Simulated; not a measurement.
# PbO2: checks on the settings of a gradient run, part 3 of 4

Aim: follow the field gradients at the nuclei of PbO2 through further changes. The cell is a COD entry. Its positions were relaxed in an earlier run. Planned: a check of grid with symmetry; a check of grid with ecutrho_ratio; a check of method with width; a check of method with width with grid.

DFT, r2SCAN, plane-wave PAW, default files, scalar-relativistic, as far as a step names no other.

**4. A check on settings: scf.occupations.method = gaussian, scf.occupations.width = 0.15**

Input file input.yaml:

```yaml
crystal:
  lattice:
    - [4.947, 0.0, 0.0]
    - [0.0, 5.951, 0.0]
    - [0.0, 0.0, 5.497]
  atoms:
    - { symbol: Pb, position: [0.0, 0.1765641652, 0.25] }
    - { symbol: Pb, position: [0.5, 0.3234358348, 0.75] }
    - { symbol: Pb, position: [0.0, 0.8234358348, 0.75] }
    - { symbol: Pb, position: [0.5, 0.6765641652, 0.25] }
    - { symbol: O, position: [0.2658797494, 0.4041028384, 0.4273675399] }
    - { symbol: O, position: [0.2341202506, 0.0958971616, 0.9273675399] }
    - { symbol: O, position: [0.7658797494, 0.0958971616, 0.5726324601] }
    - { symbol: O, position: [0.7341202506, 0.4041028384, 0.0726324601] }
    - { symbol: O, position: [0.7341202506, 0.5958971616, 0.5726324601] }
    - { symbol: O, position: [0.7658797494, 0.9041028384, 0.0726324601] }
    - { symbol: O, position: [0.2341202506, 0.9041028384, 0.4273675399] }
    - { symbol: O, position: [0.2658797494, 0.5958971616, 0.9273675399] }
kpoints:
  mp_grid: { grid: [7, 6, 6] }
scf:
  occupations: { method: gaussian, width: 0.15 }
hamiltonian:
  xc: r2scan
  pseudopotentials: { kind: paw }
output:
  forces: true
  stress: true
  populations: true
  efg: { quadrupole_moments_barn: { O: -0.02558 }, contact_densities: true }
```

The run is started by

```sh
$ dft run input.yaml --threads 4 --pin off --max-ram 8192MiB --backend cpu --events-out ev --progress --plain --runs-dir out
```

What it wrote:

```text
Warning: RAYON_NUM_THREADS=4 ignored (pool sized by the plan → 4); use --threads N
Pb: output.efg is read without spin–orbit coupling, which moves field gradients at and beside such atoms by some per cent and up to a factor of two; PAW files take it under magnetization.noncollinear and magnetization.spin_orbit
Engine: dft, aarch64-unknown-linux-gnu
Pseudopotentials: kind: paw
Pseudopotential: Pb, paw, valence charge 14, recommended cutoff 500 eV (meta_gga), Pb.paw
Pseudopotential: O, paw, valence charge 6, recommended cutoff 500 eV (meta_gga), O.paw
Functional definition: r2SCAN
  parameter k0 = 0.174
  parameter k1 = 0.065
  parameter a1 = 4.9479
  exchange = r2scan_x(k0 = k0, k1 = k1, a1 = a1)
  correlation = r2scan_c
Crystal: 12 atoms, lattice volume = 161.829 Å³
Basis set: ecut = 500 eV, 4099 PW (Γ), exchange–correlation on 160×180×180 points (64 copies of the dense FFT grid, shifted against one another)
Bands: 64, of which v1, the nominal top of the filled ones, is band 52 counted from 1 (51 counted from 0)
Symmetry: 8 space group operations
Space group: Pbcn (ITA 60), of the structure as read, at distance tolerance 5.4e-5 Å
k-points: 64 of 252
Non-local potential: Pb, projectors of the file, l = 0: 2, l = 1: 2, l = 2: 2, l = 3: 2
Non-local potential: O, projectors of the file, l = 0: 2, l = 1: 2, l = 2: 1
PAW form: soft (Blöchl's): semilocal exchange-correlation on the pseudo side does not see the compensation charge
PAW frozen core: Pb, regenerated for the run's functional (the file was generated under x = pbe(κ = 0.804, μ = 0.2195149727645171), c = pbe(β = 0.06672455060314922))
PAW frozen core: O, regenerated for the run's functional (the file was generated under x = pbe(κ = 0.804, μ = 0.2195149727645171), c = pbe(β = 0.06672455060314922))
PAW one-centre angular grid: Pb, 590 points (default); XC on 160 Gauss nodes
PAW one-centre angular grid: O, 302 points (default); XC on 160 Gauss nodes
Initial density: superposition of atomic densities (neutral atoms: chi_scale 0, normalization atom), corrected by the library's trained network
Initial wavefunctions: pseudopotential atomic-orbital guess
Functional: x = r2scan, c = r2scan; τ floored in thin density (d = 2e-4 eV/Å³)
SCF iter   1: F=—  HF=-52222.650115 eV  |F-HF|=—  |Δ(HF+E_count)|=         —  Δρ=1.10e-2  dr2=1.07e-1  dr2_τ=3.76e-1  ethr=1.77e-3  ⟨swp⟩=7.1  Hψ=19664  notcnv=0  defer=137
preconditioner: auto → Resta (q_TF=auto, 2.534 Å⁻¹)  ε∞=3.9  [insulator: Δε(μ)=0.440 eV  Ē_g=17.456 eV  σ=0.150 eV  W_gap=0.92  n_scr=42 (ndim 8)  ℏωp=29.8 eV  f_vac=0.039  D(μ)=0.22/eV (n_scr^D=0)  ε∞_Penn≈3.9]
SCF iter   2: F=—  HF=-52222.809699 eV  |F-HF|=—  |Δ(HF+E_count)|=   1.60e-1  Δρ=6.31e-3  dr2=3.61e-2  dr2_τ=1.31e-3  ethr=1.03e-4  ⟨swp⟩=2.0  Hψ=8269  notcnv=0  defer=502
SCF iter   3: F=—  HF=-52222.804614 eV  |F-HF|=—  |Δ(HF+E_count)|=   5.09e-3  Δρ=1.21e-3  dr2=1.66e-3  dr2_τ=1.86e-4  ethr=3.47e-5  ⟨swp⟩=3.0  Hψ=7750  notcnv=0  defer=502
SCF iter   4: F=—  HF=-52222.804778 eV  |F-HF|=—  |Δ(HF+E_count)|=   1.64e-4  Δρ=6.21e-4  dr2=5.49e-4  dr2_τ=9.53e-5  ethr=1.60e-6  ⟨swp⟩=2.3  Hψ=7090  notcnv=0  defer=502
SCF iter   5: F=—  HF=-52222.804707 eV  |F-HF|=—  |Δ(HF+E_count)|=   7.08e-5  Δρ=2.61e-4  dr2=1.26e-4  dr2_τ=2.21e-6  ethr=5.27e-7  ⟨swp⟩=2.1  Hψ=5081  notcnv=0  defer=502
SCF iter   6: F=—  HF=-52222.804688 eV  |F-HF|=—  |Δ(HF+E_count)|=   1.98e-5  Δρ=1.11e-4  dr2=2.05e-5  dr2_τ=5.21e-7  ethr=1.21e-7  ⟨swp⟩=2.8  Hψ=6401  notcnv=0  defer=502
SCF iter   7: F=—  HF=-52222.804590 eV  |F-HF|=—  |Δ(HF+E_count)|=   9.80e-5  Δρ=9.84e-6  dr2=1.80e-7  dr2_τ=7.53e-9  ethr=1.97e-8  ⟨swp⟩=2.5  Hψ=6610  notcnv=0  defer=502
SCF iter   8: F=-52222.804589 eV  HF=-52222.804589 eV  |F-HF|=7.79e-10  |Δ(HF+E_count)|=   1.14e-8  Δρ=2.19e-6  dr2=6.08e-9  dr2_τ=3.76e-10  ethr=9.62e-11  ⟨swp⟩=14.3  Hψ=25119  notcnv=0
SCF 1 converged in 8 iterations: F = -52222.804589 eV  dr2 = 6.08e-9
SCF converged after 8 iterations
Free energy (F): -52222.804589 eV
Harris-Foulkes:  -52222.804589 eV  (|F-HF|=7.79e-10)
Internal energy: -52222.802118 eV  (E = F + TS)
E sigma→0 (E₀):  -52222.803354 eV
Entropy (-TS):   -0.002471 eV (-0.206 meV/atom)
Fermi energy:    8.279714 eV
--- Per-component energies (eV) ---
  E_band       = -170.899254
  E_kinetic    = 2572.177732
  E_local      = -6526.099355  (includes V_loc(G=0)·N_el)
  E_nonlocal   = 1811.182548
  E_hartree    = 2515.917358
  E_xc         = -1395.150212
  E_vxc        = -1391.765291  (∫ρ·V_xc dr)
  E_paw        = -43074.289390  (= ΣΔE_a)
  E_vpaw       = -1761.510379  (= ΣTr[D̂ρ^β])
  E_aug_tail   = 0.008309  (compensation charges beyond the density's cutoff)
  E_vtau       = 93.274569  (kinetic-family band-sum trace: ∫τ·v_τ [+ j·A + Jᵃ·Aᵃ] dr)
  E_ewald      = -8130.155589
  E_core_change = 3.606482  (= ΣΔE_core)
  E_smearing   = -0.002471  (= −TS)
  E_closure    = -0.000000  (closes the sum)
  Σ components = -52222.804589   (vs F -52222.804589, Δ=0.00e0)
--- Forces (eV/Å), atoms counted from 1 ---
  atom   1  Pb    -0.00000000     0.00548919    -0.00000000
  atom   2  Pb     0.00000000    -0.00548919     0.00000000
  atom   3  Pb     0.00000000    -0.00548919    -0.00000000
  atom   4  Pb    -0.00000000     0.00548919     0.00000000
  atom   5  O     -0.00257628     0.00116247     0.00746225
  atom   6  O      0.00257628    -0.00116247     0.00746225
  atom   7  O     -0.00257628    -0.00116247    -0.00746225
  atom   8  O      0.00257628     0.00116247    -0.00746225
  atom   9  O      0.00257628    -0.00116247    -0.00746225
  atom  10  O     -0.00257628     0.00116247    -0.00746225
  atom  11  O      0.00257628     0.00116247     0.00746225
  atom  12  O     -0.00257628    -0.00116247     0.00746225
  max |Σ_I F_I| component: 4.34e-18 eV/Å
--- Stress (GPa, compression-positive) ---
        3.471100       0.000000       0.000000
        0.000000       2.118185       0.000000
        0.000000       0.000000       1.803889
  P = ⅓ Tr σ = 2.4644 GPa (24.644 kbar)
--- PAW observables at the nuclei: V_zz in 10²¹ V/m², potentials from the cell's mean, atoms counted from 1 ---
  atom   1  Pb V_zz =    -7.497999   η = 0.1148   by run symmetry: allowed
            electrostatic potential = -17481.450678 V   contact ρ = 16524271.873978 e/Å³
  atom   2  Pb V_zz =    -7.497999   η = 0.1148   by run symmetry: allowed
            electrostatic potential = -17481.450678 V   contact ρ = 16524271.873978 e/Å³
  atom   3  Pb V_zz =    -7.497999   η = 0.1148   by run symmetry: allowed
            electrostatic potential = -17481.450678 V   contact ρ = 16524271.873978 e/Å³
  atom   4  Pb V_zz =    -7.497999   η = 0.1148   by run symmetry: allowed
            electrostatic potential = -17481.450678 V   contact ρ = 16524271.873978 e/Å³
  atom   5  O  V_zz =   -11.793401   η = 0.4625   by run symmetry: allowed   C_q = +7.2945 MHz
            electrostatic potential = -627.747359 V   contact ρ = 2154.374296 e/Å³
  atom   6  O  V_zz =   -11.793401   η = 0.4625   by run symmetry: allowed   C_q = +7.2945 MHz
            electrostatic potential = -627.747359 V   contact ρ = 2154.374296 e/Å³
  atom   7  O  V_zz =   -11.793401   η = 0.4625   by run symmetry: allowed   C_q = +7.2945 MHz
            electrostatic potential = -627.747359 V   contact ρ = 2154.374296 e/Å³
  atom   8  O  V_zz =   -11.793401   η = 0.4625   by run symmetry: allowed   C_q = +7.2945 MHz
            electrostatic potential = -627.747359 V   contact ρ = 2154.374296 e/Å³
  atom   9  O  V_zz =   -11.793401   η = 0.4625   by run symmetry: allowed   C_q = +7.2945 MHz
            electrostatic potential = -627.747359 V   contact ρ = 2154.374296 e/Å³
  atom  10  O  V_zz =   -11.793401   η = 0.4625   by run symmetry: allowed   C_q = +7.2945 MHz
            electrostatic potential = -627.747359 V   contact ρ = 2154.374296 e/Å³
  atom  11  O  V_zz =   -11.793401   η = 0.4625   by run symmetry: allowed   C_q = +7.2945 MHz
            electrostatic potential = -627.747359 V   contact ρ = 2154.374296 e/Å³
  atom  12  O  V_zz =   -11.793401   η = 0.4625   by run symmetry: allowed   C_q = +7.2945 MHz
            electrostatic potential = -627.747359 V   contact ρ = 2154.374296 e/Å³
--- Band table (eV; the first three rows and the last of 64) ---
  k-point 0: bands = ["-11.0151", "-10.6564", "-10.5417", "-10.3880", "-10.2393", "-9.7345", "-9.7112", "-9.4719", "-7.6579", "-7.4736", "-7.4338", "-7.4309", "-7.3721", "-7.3259", "-7.2744", "-7.1877", "-7.1869", "-7.1655", "-7.1397", "-7.1304", "-7.1128", "-7.0633", "-7.0610", "-6.9210", "-6.7812", "-5.5139", "-5.4551", "-5.2587", "0.0925", "0.9616", "1.0071", "3.7589", "4.0876", "4.2976", "4.4633", "5.4673", "5.4993", "5.8841", "6.1167", "6.4099", "6.4879", "6.4899", "6.7583", "6.9422", "7.2514", "7.5626", "7.6106", "7.8234", "7.8609", "7.9097", "7.9125", "7.9250", "8.1277", "12.6478", "12.6500", "13.2206", "15.1655", "16.1636", "16.5413", "18.1981", "18.3448", "18.4731", "19.0762", "19.2807"]
  k-point 1: bands = ["-10.9496", "-10.6158", "-10.5901", "-10.5408", "-10.0242", "-9.8189", "-9.6376", "-9.5912", "-7.6474", "-7.4900", "-7.4345", "-7.3751", "-7.3303", "-7.3136", "-7.2949", "-7.2396", "-7.1860", "-7.1418", "-7.1377", "-7.1344", "-7.1268", "-7.0781", "-6.9860", "-6.9807", "-6.8713", "-5.4519", "-5.3903", "-5.3704", "0.1669", "0.9549", "1.1760", "3.7990", "4.2880", "4.3711", "4.3969", "4.9384", "5.2681", "5.6235", "5.7680", "6.1074", "6.4589", "6.9820", "6.9976", "7.2898", "7.3132", "7.5162", "7.5541", "7.6744", "7.8000", "7.9184", "7.9383", "8.0605", "8.6507", "12.4648", "12.6655", "13.1386", "15.5350", "16.1512", "16.2070", "17.8012", "18.1397", "18.6427", "18.7223", "19.6415"]
  k-point 2: bands = ["-10.7702", "-10.6715", "-10.6674", "-10.5212", "-10.0120", "-9.8449", "-9.7400", "-9.5222", "-7.6168", "-7.5241", "-7.4604", "-7.4181", "-7.3514", "-7.2830", "-7.2692", "-7.2562", "-7.1877", "-7.1786", "-7.1662", "-7.1591", "-7.1272", "-7.1035", "-7.0382", "-6.9971", "-6.6410", "-5.6889", "-5.3351", "-5.2887", "0.3602", "0.8116", "1.8011", "3.8844", "3.9650", "4.2261", "4.5734", "4.6660", "4.7509", "5.0284", "5.5854", "6.4590", "6.5391", "6.8160", "7.1446", "7.3537", "7.3816", "7.4699", "7.7081", "7.7167", "7.7768", "7.9384", "7.9865", "8.0542", "9.8431", "11.8994", "12.7078", "12.9550", "15.8888", "16.2761", "16.4641", "16.8529", "17.2986", "18.7229", "19.3644", "19.4272"]
  k-point 63: bands = ["-10.6460", "-10.6460", "-10.6283", "-10.6283", "-9.8365", "-9.8365", "-9.7865", "-9.7865", "-7.4571", "-7.4571", "-7.4272", "-7.4272", "-7.2202", "-7.2202", "-7.1942", "-7.1942", "-7.1726", "-7.1726", "-7.1447", "-7.1447", "-7.1393", "-7.1393", "-7.0092", "-7.0092", "-6.1240", "-6.1240", "-5.8951", "-5.8951", "1.6072", "1.6072", "1.8150", "1.8150", "4.6821", "4.6821", "4.7043", "4.7043", "5.4276", "5.4276", "5.4328", "5.4328", "6.4730", "6.4730", "6.8470", "6.8470", "7.4309", "7.4309", "7.5387", "7.5387", "7.7257", "7.7257", "7.8960", "7.8960", "11.8495", "11.8495", "12.1083", "12.1083", "16.6279", "16.6279", "16.7248", "16.7248", "18.8734", "18.8734", "19.1987", "19.1987"]
--- Löwdin populations: 12 sites ---
  site symbol       q [e]
     0     Pb     12.3254
     1     Pb     12.3254
     2     Pb     12.3254
     3     Pb     12.3254
     4      O      6.7583
     5      O      6.7583
     6      O      6.7583
     7      O      6.7583
     8      O      6.7583
     9      O      6.7583
    10      O      6.7583
    11      O      6.7583
  spilling = 0.006075 (of n_electrons = 104.000000)
```

Wall time 31 s (4 threads of an Arm CPU, shared host); peak memory 1.4 GiB.

The run ends with no gap over 0.1 eV on the mesh, largest force 0.008 eV/Å, pressure 2.5 GPa.

Beside the values of step 1 (V_zz in 10²¹ V/m²):

```csv
site,atoms,"V_zz, r2SCAN relaxed","V_zz, new settings","η, r2SCAN relaxed","η, new settings"
Pb,"1, 2, 3, …",-7.48,-7.50,0.12,0.11
O,"5, 6, 7, …",-11.79,-11.79,0.46,0.46
```

The sizes of the gradients above 0.15 moved by 0.2 % at Pb (-7.481 to -7.498). The free energy moved by -0.1 meV/atom.

(Part 3 of 4 ends here.)
